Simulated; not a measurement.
# TaPbO4: a trial structure relaxed, part 3 of 4

Where does this trial cell of TaPbO4 go when cell and atoms are let free?

DFT PBE, scalar-relativistic, plane waves, PAW. The steps go on from the part before.

## (5) Relaxation on the finer mesh

The end of the coarse run is made exact in the group found at a tolerance of 0.06 Å and reduced to its primitive cell.

File input.yaml:

```yaml
crystal:
  lattice:
    - [0.0, 3.9265685419, 3.9265685419]
    - [3.9265685419, 0.0, 3.9265685419]
    - [3.9265685419, 3.9265685419, 0.0]
  atoms:
    - { symbol: Ta, position: [0.0, 0.0, 0.0], spin: 2.36 }
    - { symbol: Pb, position: [0.5, 0.5, 0.5] }
    - { symbol: O, position: [0.3517777841, 0.3517777841, 0.3517777841], spin: -0.47 }
    - { symbol: O, position: [0.3517777841, 0.9446666476, 0.3517777841], spin: -0.47 }
    - { symbol: O, position: [0.3517777841, 0.3517777841, 0.9446666476], spin: -0.47 }
    - { symbol: O, position: [0.9446666476, 0.3517777841, 0.3517777841], spin: -0.47 }
basis:
  ecutwfc: 420
kpoints:
  mp_grid: { grid: [8, 8, 8] }
hamiltonian:
  xc: pbe
scf:
  occupations: { method: gaussian, width: 0.1 }
output:
  forces: true
  stress: true
  eigenvalues: true
  populations: true
magnetization:
  spin_polarized: true
relax:
  adjacent_minimum: "off"
  f_tol: 0.01
  max_steps: 80
  cell: { stress_tol: 0.05 }
```

The run is started by

```sh
$ dft run input.yaml --threads 1 --pin off --max-ram 2560MiB --backend cpu --events-out ev --progress --plain --runs-dir out
```

The log of the run:

```text
Warning: RAYON_NUM_THREADS=1 ignored (pool sized by the plan → 1); use --threads N
Engine: dft, x86_64-unknown-linux-gnu
Pseudopotentials: kind: paw
Pseudopotential: Ta, paw, valence charge 13, recommended cutoff 420 eV (normal), Ta.paw
Pseudopotential: Pb, paw, valence charge 14, recommended cutoff 420 eV (normal), Pb.paw
Pseudopotential: O, paw, valence charge 6, recommended cutoff 420 eV (normal), O.paw
Functional definition: PBE
  parameter kappa = 0.804
  parameter beta = 0.06672455060314922
  exchange = pbe_x(kappa = kappa, mu = beta*pi^2/3)
  correlation = pbe_c(beta = beta)
Crystal: 6 atoms, lattice volume = 121.079 Å³
Basis set: ecut = 420 eV, 2421 PW (Γ), exchange–correlation on 80×80×80 points (8 copies of the dense FFT grid, shifted against one another)
Bands: 34, of which v1, the nominal top of the filled ones, is band 26 counted from 1 (25 counted from 0)
Symmetry: 24 space group operations
Space group: F-43m (ITA 216), of the structure as read, at distance tolerance 4.9e-5 Å
Magnetic group: BNS 216.74 (UNI 1576), of the structure as read, at distance tolerance 4.9e-5 Å
k-points: 29 of 512 (time reversal used)
Non-local potential: Ta, projectors of the file, l = 0: 3, l = 1: 2, l = 2: 2, l = 3: 1
Non-local potential: Pb, projectors of the file, l = 0: 2, l = 1: 2, l = 2: 2, l = 3: 2
Non-local potential: O, projectors of the file, l = 0: 2, l = 1: 2, l = 2: 1
PAW form: soft (Blöchl's): semilocal exchange-correlation on the pseudo side does not see the compensation charge
PAW one-centre angular grid: Ta, 590 points (default); XC on 64 Gauss nodes
PAW one-centre angular grid: Pb, 590 points (default); XC on 64 Gauss nodes
PAW one-centre angular grid: O, 110 points (default); XC on 64 Gauss nodes
Initial density: superposition of atomic densities (chi_scale 0.1, normalization cell, long waves kept (reshape's long-wave potential 0.04 eV rms))
Starting moments: Σ|m| = 4.24 μB on 5 of 6 sites
Initial wavefunctions: pseudopotential atomic-orbital guess
Functional: x = pbe(κ = 0.804, μ = 0.2195149727645171), c = pbe(β = 0.06672455060314922)
SCF iter   1: F=—  HF=-24091.117208 eV  |F-HF|=—  |Δ(HF+E_count)|=         —  Δρ=4.80e-2 (↑4.80e-2 ↓2.90e-2)  dr2=1.10e1  dr2_m=1.97e-1  M=0.829 μB ∫|m|=4.999 μB  β_m=0.30  ethr=3.10e-3  ⟨swp⟩=6.1  Hψ=8389  notcnv=0
Mixer restart at iter 1: flushing history
preconditioner: auto → Kerker (q_TF=auto, 2.362 Å⁻¹)  [metal: Δε(μ)=0.017 eV  Ē_g=10.287 eV  σ=0.100 eV  W_gap=0.09  n_scr=26 (ndim 8)  ℏωp=22.1 eV  f_vac=0.089  D(μ)=6.85/eV (n_scr^D=58)]
spin=Collinear: Kerker preconditioning applied to the charge; magnetization (m = ρ↑ − ρ↓) channel mixes plain (no charge-response kernel on spin).
SCF iter   2: F=—  HF=-24089.754751 eV  |F-HF|=—  |Δ(HF+E_count)|=    1.36e0  Δρ=2.69e-2 (↑2.69e-2 ↓1.55e-2)  dr2=3.43e0  dr2_m=1.16e-1  M=0.940 μB ∫|m|=5.107 μB  β_m=0.46  ethr=3.10e-3  ⟨swp⟩=3.6  Hψ=4083  notcnv=0  defer=88
SCF iter   3: F=—  HF=-24089.981999 eV  |F-HF|=—  |Δ(HF+E_count)|=   2.27e-1  Δρ=1.06e-2 (↑7.30e-3 ↓1.06e-2)  dr2=3.83e-1  dr2_m=1.11e-2  M=0.995 μB ∫|m|=4.968 μB  β_m=0.72  ethr=3.10e-3  ⟨swp⟩=3.1  Hψ=3643  notcnv=0  defer=84
SCF iter   4: F=—  HF=-24090.777555 eV  |F-HF|=—  |Δ(HF+E_count)|=   7.96e-1  Δρ=7.98e-3 (↑7.98e-3 ↓3.57e-3)  dr2=4.10e-1  dr2_m=8.41e-3  M=0.996 μB ∫|m|=4.578 μB  β_m=0.86  ethr=7.50e-4  ⟨swp⟩=2.1  Hψ=3243  notcnv=0  defer=84
SCF iter   5: F=—  HF=-24090.828689 eV  |F-HF|=—  |Δ(HF+E_count)|=   5.11e-2  Δρ=1.92e-3 (↑1.88e-3 ↓1.92e-3)  dr2=2.61e-2  dr2_m=1.51e-3  M=0.993 μB ∫|m|=4.470 μB  β_m=0.93  ethr=7.50e-4  ⟨swp⟩=3.0  Hψ=3094  notcnv=0  defer=85
SCF iter   6: F=—  HF=-24090.837954 eV  |F-HF|=—  |Δ(HF+E_count)|=         —  Δρ=6.50e-3 (↑6.50e-3 ↓1.35e-3)  dr2=7.68e-2  dr2_m=1.61e-2  M=0.994 μB ∫|m|=4.808 μB  β_m=0.93  ethr=5.11e-5  ⟨swp⟩=2.1  Hψ=3000  notcnv=0  defer=85
Mixer restart at iter 6: flushing history
SCF iter   7: F=—  HF=-24090.850229 eV  |F-HF|=—  |Δ(HF+E_count)|=   1.23e-2  Δρ=2.37e-3 (↑1.57e-3 ↓2.37e-3)  dr2=2.22e-2  dr2_m=1.36e-3  M=0.996 μB ∫|m|=4.872 μB  β_m=0.96  ethr=5.11e-5  ⟨swp⟩=2.1  Hψ=3734  notcnv=0  defer=83
SCF iter   8: F=—  HF=-24090.847868 eV  |F-HF|=—  |Δ(HF+E_count)|=   2.36e-3  Δρ=1.66e-3 (↑1.66e-3 ↓1.08e-3)  dr2=4.16e-3  dr2_m=1.63e-3  M=0.996 μB ∫|m|=4.771 μB  β_m=0.89  ethr=4.36e-5  ⟨swp⟩=2.0  Hψ=3131  notcnv=0  defer=84
SCF iter   9: F=—  HF=-24090.851398 eV  |F-HF|=—  |Δ(HF+E_count)|=   3.53e-3  Δρ=1.45e-3 (↑1.45e-3 ↓3.76e-4)  dr2=4.80e-3  dr2_m=8.19e-4  M=0.996 μB ∫|m|=4.737 μB  β_m=0.95  ethr=8.17e-6  ⟨swp⟩=2.0  Hψ=2808  notcnv=0  defer=84
SCF iter  10: F=—  HF=-24090.852701 eV  |F-HF|=—  |Δ(HF+E_count)|=   1.30e-3  Δρ=1.96e-4 (↑1.96e-4 ↓1.86e-4)  dr2=5.09e-4  dr2_m=5.97e-7  M=0.996 μB ∫|m|=4.751 μB  β_m=0.97  ethr=8.17e-6  ⟨swp⟩=2.1  Hψ=2450  notcnv=0  defer=84
SCF iter  11: F=—  HF=-24090.853736 eV  |F-HF|=—  |Δ(HF+E_count)|=   1.04e-3  Δρ=1.88e-4 (↑1.88e-4 ↓5.02e-5)  dr2=1.32e-4  dr2_m=7.84e-6  M=0.996 μB ∫|m|=4.757 μB  β_m=0.96  ethr=9.99e-7  ⟨swp⟩=2.1  Hψ=2787  notcnv=0  defer=84
SCF iter  12: F=—  HF=-24090.853859 eV  |F-HF|=—  |Δ(HF+E_count)|=   1.23e-4  Δρ=2.19e-5 (↑1.59e-5 ↓2.19e-5)  dr2=3.35e-6  dr2_m=7.02e-8  M=0.996 μB ∫|m|=4.752 μB  β_m=0.98  ethr=2.59e-7  ⟨swp⟩=2.0  Hψ=2501  notcnv=0  defer=84
SCF iter  13: F=—  HF=-24090.853776 eV  |F-HF|=—  |Δ(HF+E_count)|=   8.38e-5  Δρ=9.40e-6 (↑9.40e-6 ↓3.19e-6)  dr2=1.40e-7  dr2_m=3.06e-8  M=0.996 μB ∫|m|=4.750 μB  β_m=0.99  ethr=6.58e-9  ⟨swp⟩=2.2  Hψ=2865  notcnv=0  defer=84
SCF iter  14: F=—  HF=-24090.853776 eV  |F-HF|=—  |Δ(HF+E_count)|=   2.25e-7  Δρ=9.86e-7 (↑9.86e-7 ↓8.28e-7)  dr2=4.07e-9  dr2_m=9.41e-11  M=0.996 μB ∫|m|=4.750 μB  β_m=0.99  ethr=2.74e-10  ⟨swp⟩=2.1  Hψ=2775  notcnv=0  defer=84
SCF iter  15: F=-24090.853776 eV  HF=-24090.853776 eV  |F-HF|=2.95e-8  |Δ(HF+E_count)|=   4.31e-8  Δρ=3.21e-6 (↑3.21e-6 ↓4.65e-7)  dr2=3.73e-8  dr2_m=2.29e-9  M=0.996 μB ∫|m|=4.750 μB  ethr=7.98e-12  ⟨swp⟩=9.3  Hψ=8417  notcnv=0
SCF 1 converged in 15 iterations: F = -24090.853776 eV  dr2 = 3.73e-8
relax step   1: F+E_penalty+E_count = -24090.85377588 eV  Δ(F+E_penalty+E_count) = +0.000e0 eV  max|allowed force component| = 4.679e-3 eV/Å  Δτ_max = 0.0000 Å  P = +0.332 GPa  Ω = 121.079 Å³  (15 SCF iters, dr2 threshold 1.00e-7 eV, accepted)
Crystal: 6 atoms, lattice volume = 121.747 Å³
Initial density: handed on by an earlier stage of this run
Starting moments: Σ|m| = 4.24 μB on 5 of 6 sites; this step starts from the density that it was given
Initial wavefunctions: those handed on with the density
iter 1 solved again at ethr=4.95e-7 eV; its pass at ethr=3.10e-3 eV (dr2=2.52e-4 eV) is discarded
SCF iter   1: F=—  HF=-24090.852853 eV  |F-HF|=—  |Δ(HF+E_count)|=         —  Δρ=3.02e-4 (↑1.93e-4 ↓3.02e-4)  dr2=1.81e-4  dr2_m=4.90e-5  M=0.996 μB ∫|m|=4.763 μB  β_m=0.65  ethr=4.95e-7  ⟨swp⟩=3.3  Hψ=10164  notcnv=0
preconditioner: auto → Kerker (q_TF=auto, 2.114 Å⁻¹)  [metal: Δε(μ)=0.010 eV  Ē_g=10.532 eV  σ=0.100 eV  W_gap=0.06  n_scr=14 (ndim 8)  ℏωp=22.1 eV  f_vac=0.136  D(μ)=5.13/eV (n_scr^D=50)]
spin=Collinear: Kerker preconditioning applied to the charge; magnetization (m = ρ↑ − ρ↓) channel mixes plain (no charge-response kernel on spin).
SCF iter   2: F=—  HF=-24090.852829 eV  |F-HF|=—  |Δ(HF+E_count)|=   2.41e-5  Δρ=1.31e-4 (↑1.05e-4 ↓1.31e-4)  dr2=4.28e-5  dr2_m=9.67e-6  M=0.996 μB ∫|m|=4.764 μB  β_m=0.65  ethr=3.55e-7  ⟨swp⟩=2.2  Hψ=2819  notcnv=0
SCF iter   3: F=—  HF=-24090.852830 eV  |F-HF|=—  |Δ(HF+E_count)|=   1.56e-6  Δρ=3.89e-5 (↑3.89e-5 ↓3.21e-5)  dr2=2.67e-6  dr2_m=8.23e-7  M=0.996 μB ∫|m|=4.766 μB  β_m=0.72  ethr=8.39e-8  ⟨swp⟩=2.0  Hψ=2671  notcnv=0
SCF iter   4: F=—  HF=-24090.852837 eV  |F-HF|=—  |Δ(HF+E_count)|=   6.83e-6  Δρ=4.36e-5 (↑4.36e-5 ↓1.53e-5)  dr2=4.55e-6  dr2_m=7.64e-7  M=0.996 μB ∫|m|=4.768 μB  β_m=0.72  ethr=5.24e-9  ⟨swp⟩=2.6  Hψ=3513  notcnv=0
SCF iter   5: F=—  HF=-24090.852842 eV  |F-HF|=—  |Δ(HF+E_count)|=   4.39e-6  Δρ=3.40e-5 (↑3.40e-5 ↓1.76e-5)  dr2=3.24e-6  dr2_m=5.75e-7  M=0.996 μB ∫|m|=4.769 μB  β_m=0.86  ethr=5.24e-9  ⟨swp⟩=2.0  Hψ=2918  notcnv=0
SCF iter   6: F=—  HF=-24090.852843 eV  |F-HF|=—  |Δ(HF+E_count)|=   1.02e-6  Δρ=1.26e-5 (↑1.26e-5 ↓5.23e-6)  dr2=2.47e-7  dr2_m=7.06e-8  M=0.996 μB ∫|m|=4.771 μB  β_m=0.93  ethr=5.24e-9  ⟨swp⟩=2.0  Hψ=3449  notcnv=0
SCF iter   7: F=—  HF=-24090.852843 eV  |F-HF|=—  |Δ(HF+E_count)|=   9.06e-7  Δρ=6.07e-6 (↑6.07e-6 ↓1.67e-6)  dr2=8.50e-8  dr2_m=1.27e-8  M=0.996 μB ∫|m|=4.771 μB  β_m=0.97  ethr=4.84e-10  ⟨swp⟩=2.0  Hψ=3449  notcnv=0
SCF iter   8: F=—  HF=-24090.852844 eV  |F-HF|=—  |Δ(HF+E_count)|=   1.45e-7  Δρ=1.48e-6 (↑1.48e-6 ↓7.25e-7)  dr2=1.12e-8  dr2_m=5.94e-10  M=0.996 μB ∫|m|=4.770 μB  β_m=0.98  ethr=1.67e-10  ⟨swp⟩=2.0  Hψ=3420  notcnv=0
SCF iter   9: F=-24090.852844 eV  HF=-24090.852844 eV  |F-HF|=4.13e-8  |Δ(HF+E_count)|=   2.40e-8  Δρ=3.81e-6 (↑3.81e-6 ↓3.54e-7)  dr2=4.93e-8  dr2_m=3.64e-9  M=0.996 μB ∫|m|=4.770 μB  ethr=2.19e-11  ⟨swp⟩=2.3  Hψ=6138  notcnv=0
SCF 2 converged in 9 iterations: F = -24090.852844 eV  dr2 = 4.93e-8
relax step   2: F+E_penalty+E_count = -24090.85284358 eV  Δ(F+E_penalty+E_count) = +9.323e-4 eV  max|allowed force component| = 2.228e-3 eV/Å  Δτ_max = 0.0017 Å  P = +0.018 GPa  Ω = 121.747 Å³  energy of the carried Pulay correction = -1.699e-3 eV  (9 SCF iters, dr2 threshold 2.76e-7 eV, accepted)
Initial wavefunctions: pseudopotential atomic-orbital guess (no wavefunctions were taken with the density)
iter 1 solved again at ethr=3.86e-8 eV; its pass at ethr=3.10e-3 eV (dr2=1.97e-5 eV) is discarded
SCF iter   1: F=—  HF=-24090.854096 eV  |F-HF|=—  |Δ(HF+E_count)|=         —  Δρ=5.00e-5 (↑4.91e-5 ↓5.00e-5)  dr2=2.14e-6  dr2_m=6.19e-8  M=0.996 μB ∫|m|=4.770 μB  β_m=0.65  ethr=3.86e-8  ⟨swp⟩=4.4  Hψ=15467  notcnv=0
preconditioner: auto → Kerker (q_TF=auto, 2.114 Å⁻¹)  [metal: Δε(μ)=0.011 eV  Ē_g=10.533 eV  σ=0.100 eV  W_gap=0.06  n_scr=14 (ndim 8)  ℏωp=22.1 eV  f_vac=0.136  D(μ)=5.14/eV (n_scr^D=50)]
spin=Collinear: Kerker preconditioning applied to the charge; magnetization (m = ρ↑ − ρ↓) channel mixes plain (no charge-response kernel on spin).
SCF iter   2: F=—  HF=-24090.854577 eV  |F-HF|=—  |Δ(HF+E_count)|=   4.81e-4  Δρ=2.04e-5 (↑1.93e-5 ↓2.04e-5)  dr2=5.54e-7  dr2_m=5.57e-9  M=0.996 μB ∫|m|=4.770 μB  β_m=0.41  ethr=4.20e-9  ⟨swp⟩=2.2  Hψ=3292  notcnv=0
SCF iter   3: F=—  HF=-24090.854599 eV  |F-HF|=—  |Δ(HF+E_count)|=   2.19e-5  Δρ=1.50e-5 (↑1.41e-5 ↓1.50e-5)  dr2=1.38e-7  dr2_m=3.89e-9  M=0.996 μB ∫|m|=4.770 μB  β_m=0.71  ethr=1.09e-9  ⟨swp⟩=2.0  Hψ=2615  notcnv=0
SCF iter   4: F=—  HF=-24090.854650 eV  |F-HF|=—  |Δ(HF+E_count)|=   5.13e-5  Δρ=4.88e-6 (↑4.88e-6 ↓2.68e-6)  dr2=8.44e-8  dr2_m=5.23e-9  M=0.996 μB ∫|m|=4.770 μB  β_m=0.85  ethr=2.70e-10  ⟨swp⟩=2.1  Hψ=3245  notcnv=0
SCF iter   5: F=—  HF=-24090.854651 eV  |F-HF|=—  |Δ(HF+E_count)|=   1.14e-6  Δρ=1.66e-6 (↑1.66e-6 ↓1.63e-6)  dr2=1.30e-8  dr2_m=2.38e-10  M=0.996 μB ∫|m|=4.771 μB  β_m=0.93  ethr=1.66e-10  ⟨swp⟩=2.0  Hψ=2924  notcnv=0
SCF iter   6: F=—  HF=-24090.854652 eV  |F-HF|=—  |Δ(HF+E_count)|=   1.77e-7  Δρ=7.37e-7 (↑7.37e-7 ↓4.66e-7)  dr2=4.62e-10  dr2_m=3.50e-10  M=0.996 μB ∫|m|=4.771 μB  β_m=0.96  ethr=2.55e-11  ⟨swp⟩=2.0  Hψ=2708  notcnv=0
SCF iter   7: F=—  HF=-24090.854651 eV  |F-HF|=—  |Δ(HF+E_count)|=   1.09e-6  Δρ=5.33e-7 (↑5.33e-7 ↓2.10e-7)  dr2=5.09e-10  dr2_m=1.30e-10  M=0.996 μB ∫|m|=4.770 μB  β_m=0.98  ethr=1.00e-12  ⟨swp⟩=3.0  Hψ=3890  notcnv=0
SCF iter   8: F=—  HF=-24090.854651 eV  |F-HF|=—  |Δ(HF+E_count)|=   2.32e-9  Δρ=8.07e-8 (↑8.07e-8 ↓6.52e-8)  dr2=5.42e-11  dr2_m=1.75e-12  M=0.996 μB ∫|m|=4.770 μB  β_m=0.99  ethr=1.00e-12  ⟨swp⟩=2.3  Hψ=3477  notcnv=0
SCF iter   9: F=—  HF=-24090.854651 eV  |F-HF|=—  |Δ(HF+E_count)|=  4.37e-10  Δρ=5.03e-8 (↑5.03e-8 ↓3.18e-8)  dr2=1.99e-11  dr2_m=4.48e-13  M=0.996 μB ∫|m|=4.770 μB  β_m=1.00  ethr=1.00e-12  ⟨swp⟩=2.0  Hψ=2544  notcnv=0
SCF iter  10: F=-24090.854651 eV  HF=-24090.854651 eV  |F-HF|=1.09e-11  |Δ(HF+E_count)|=  7.28e-12  Δρ=6.71e-8 (↑6.71e-8 ↓1.35e-8)  dr2=1.62e-11  dr2_m=9.95e-13  M=0.996 μB ∫|m|=4.770 μB  ethr=1.00e-12  ⟨swp⟩=4.2  Hψ=6922  notcnv=0
SCF 3 converged in 10 iterations: F = -24090.854651 eV  dr2 = 1.62e-11
relax step   3: F+E_penalty+E_count = -24090.85465056 eV  Δ(F+E_penalty+E_count) = -1.807e-3 eV  max|allowed force component| = 2.167e-3 eV/Å  Δτ_max = 0.0000 Å  P = +0.043 GPa  Ω = 121.747 Å³  stress off target by 4.35e-2 GPa  SCF on the basis re-selected at this cell (its energy is not comparable with the rows above)  (10 SCF iters)
basis re-selected at this cell: Δ(F+E_penalty+E_count) = -1.807e-3 eV, ΔP = +0.026 GPa vs the last step (what re-selecting the basis moved, of the pressure what is left beyond the Pulay correction that the steps carried, after the strain that the cell walked since its last selection, with what the two solves' SCF thresholds leave and, on support functions, any second-order correction that the steps lacked; it is no measure of the basis error at this ecutwfc). This SCF's stress stands 4.35e-2 GPa from its target on what of the cell is left free (relax.cell.stress_tol is 5.00e-2 GPa) and its largest allowed force component is 2.17e-3 eV/Å (relax.f_tol is 1.00e-2 eV/Å): within both
SCF converged after 10 iterations
Magnetization: 0.9956 μB (25.9978 up, 25.0022 down)
Absolute magnetization: 4.7700 μB (∫|ρ↑−ρ↓|, with the PAW one-centre terms)
Spin contamination: 1.2354 ħ² per cell (⟨S²⟩ above its minimum at these occupations)
Per-site moments (μB) at R_I (Å): [(2.1639336825642768, 1.3290209105972126), (-0.014848853077207217, 0.8324607725823687), (-0.4276094479506979, 0.8324607725823698), (-0.42760944795069755, 0.832460772582369), (-0.4276094479506977, 0.8324607725823687), (-0.4276094479506973, 0.832460772582369)]
Free energy (F): -24090.854651 eV
Harris-Foulkes:  -24090.854651 eV  (|F-HF|=1.09e-11)
Internal energy: -24090.828952 eV  (E = F + TS)
E sigma→0 (E₀):  -24090.841801 eV
Entropy (-TS):   -0.025699 eV (-4.283 meV/atom)
Fermi energy:    5.121611 eV
--- Per-component energies (eV) ---
  E_band       = -443.810154
  E_kinetic    = 1336.946078
  E_local      = -4254.458017  (includes V_loc(G=0)·N_el)
  E_nonlocal   = 560.668648
  E_hartree    = 1603.673952
  E_xc         = -720.747896
  E_vxc        = -695.397800  (∫ρ·V_xc dr)
  E_paw        = -19438.578143  (= ΣΔE_a)
  E_vpaw       = -598.926375  (= ΣTr[D̂ρ^β])
  E_aug_tail   = 0.009293  (compensation charges beyond the density's cutoff)
  E_ewald      = -3178.342867
  E_smearing   = -0.025699  (= −TS)
  E_closure    = -0.000000  (closes the sum)
  Σ components = -24090.854651   (vs F -24090.854651, Δ=0.00e0)
--- Forces (eV/Å), atoms counted from 1 ---
  atom   1  Ta     0.00000000    -0.00000000    -0.00000000
  atom   2  Pb    -0.00000000     0.00000000     0.00000000
  atom   3  O      0.00216729     0.00216729     0.00216729
  atom   4  O     -0.00216729     0.00216729    -0.00216729
  atom   5  O     -0.00216729    -0.00216729     0.00216729
  atom   6  O      0.00216729    -0.00216729    -0.00216729
  max |Σ_I F_I| component: 9.89e-17 eV/Å
--- Stress (GPa, compression-positive) ---
        0.043460       0.000000       0.000000
        0.000000       0.043460       0.000000
        0.000000       0.000000       0.043460
  P = ⅓ Tr σ = 0.0435 GPa (0.435 kbar)
--- Band table (eV; the first three rows and the last of 58) ---
  k-point 0 ↑: bands = ["-64.8188", "-31.3600", "-31.3600", "-31.3600", "-12.9047", "-12.4519", "-12.4519", "-12.4519", "-10.4383", "-10.4383", "-8.9383", "-8.9383", "-8.9383", "-2.7475", "1.4267", "1.4267", "1.4267", "2.7820", "2.7820", "3.7253", "4.7904", "4.7904", "4.7904", "5.0720", "5.0720", "5.0720", "5.6387", "5.6387", "5.6387", "5.6786", "5.6786", "7.3180", "10.8497", "10.8497"]
  k-point 1 ↑: bands = ["-64.8188", "-31.3601", "-31.3600", "-31.3600", "-12.9374", "-12.4507", "-12.4507", "-12.3849", "-10.4380", "-10.4380", "-9.0247", "-8.9429", "-8.9429", "-2.5990", "1.3777", "1.4837", "1.4837", "2.8149", "2.8149", "3.7161", "4.6468", "4.6468", "4.6751", "5.0736", "5.0857", "5.0857", "5.5077", "5.5450", "5.5450", "5.7470", "5.7470", "7.5335", "10.5804", "10.9148"]
  k-point 2 ↑: bands = ["-64.8188", "-31.3602", "-31.3600", "-31.3600", "-12.9954", "-12.4477", "-12.4477", "-12.2378", "-10.4374", "-10.4374", "-9.2329", "-8.9541", "-8.9541", "-2.2250", "1.3127", "1.6396", "1.6396", "2.8849", "2.8849", "3.3042", "4.3526", "4.3526", "4.6756", "5.0691", "5.0691", "5.0772", "5.4230", "5.4243", "5.4243", "5.7982", "5.7982", "7.8497", "10.1114", "11.0710"]
  k-point 28 ↓: bands = ["-63.8674", "-30.0363", "-30.0362", "-30.0361", "-13.6275", "-12.8875", "-12.8862", "-12.5600", "-10.4432", "-10.4392", "-9.8728", "-9.3184", "-9.3157", "-1.2649", "0.4723", "1.6447", "1.8551", "2.0899", "2.4098", "2.5917", "2.7844", "3.9209", "3.9703", "4.0003", "4.3275", "6.5520", "6.7826", "6.8940", "6.8960", "6.9601", "7.3414", "8.5084", "9.9412", "10.3611"]
--- Relaxed structure (2 steps of the walk, 2 accepted, 1 SCFs on fresh bases) ---
  F+E_penalty+E_count = -24090.85465056 eV   max|allowed force component| = 2.167e-3 eV/Å   (the final SCF, on the basis selected at the relaxed cell)
  cell:  # Å, volume = 121.7471 Å³
    - [5.095372032895589e-34, 3.933774890339372, 3.933774890339372]
    - [3.933774890339372, 4.0762976263164716e-34, 3.933774890339372]
    - [3.933774890339372, 3.933774890339372, 6.114446439474708e-34]
  atoms:
    - { symbol: Ta, position: [-1.1569425163895575e-17, -1.1578629147483419e-17, -1.1551017196719892e-17] }
    - { symbol: Pb, position: [0.5, 0.5, 0.5] }
    - { symbol: O, position: [0.35190523805562796, 0.35190523805562796, 0.35190523805562796] }
    - { symbol: O, position: [0.35190523805562796, 0.9442842858331157, 0.3519052380556279] }
    - { symbol: O, position: [0.35190523805562796, 0.35190523805562796, 0.9442842858331157] }
    - { symbol: O, position: [0.9442842858331157, 0.35190523805562796, 0.3519052380556279] }
--- Löwdin populations: 6 sites ---
  site symbol       q [e]    m [muB]
     0     Ta     11.7626     2.8130
     1     Pb     12.7307     0.0766
     2      O      6.5465    -0.4844
     3      O      6.5465    -0.4844
     4      O      6.5465    -0.4844
     5      O      6.5465    -0.4844
  spilling = 0.006290 (of n_electrons = 51.000000)
```

It took 3.4 min on 1 thread of Intel Xeon at 2.50GHz (Skylake/Cascade Lake), shared host; peak memory 0.54 GiB.

Step by step:

| step | E - E(step 1) (eV/cell) | largest force component (eV/Å) | pressure (GPa) | volume (Å³) |
| --- | --- | --- | --- | --- |
| 1 | 0.0000 | 0.0047 | 0.33 | 121.08 |
| 2 | 0.0009 | 0.0022 | 0.02 | 121.75 |
| 3 | -0.0009 | 0.0022 | 0.04 | 121.75 |

Step 1 is the start. Step 3 repeats the geometry before it on a plane-wave basis chosen anew for that cell, so its energy need not be comparable with the rows above.

Lengths and angles in the start's conventional setting:

|  | before | after | change |
| --- | --- | --- | --- |
| a (Å) | 7.853 | 7.868 | +0.2 % |
| b (Å) | 7.853 | 7.868 | +0.2 % |
| c (Å) | 7.853 | 7.868 | +0.2 % |
| volume (Å³/atom) | 20.18 | 20.29 | +0.6 % |
| shortest distance (Å) | 2.016 | 2.018 | +0.1 % |
| space group (0.01 Å) | F-43m | F-43m | same |

The run keeps the 24 symmetry operations of the start, so it could not have lowered the symmetry.

By site:

```
atom  moment in the atom's sphere (μB)  Löwdin electrons
 Ta1                              2.16             11.76
 Pb2                             -0.01             12.73
  O3                             -0.43              6.55
  O4                             -0.43              6.55
  O5                             -0.43              6.55
  O6                             -0.43              6.55
```

The Löwdin counts miss 0.32 of the 51 electrons, which the atomic orbitals do not span, so they are no charges.

[end of part 3 of 4]
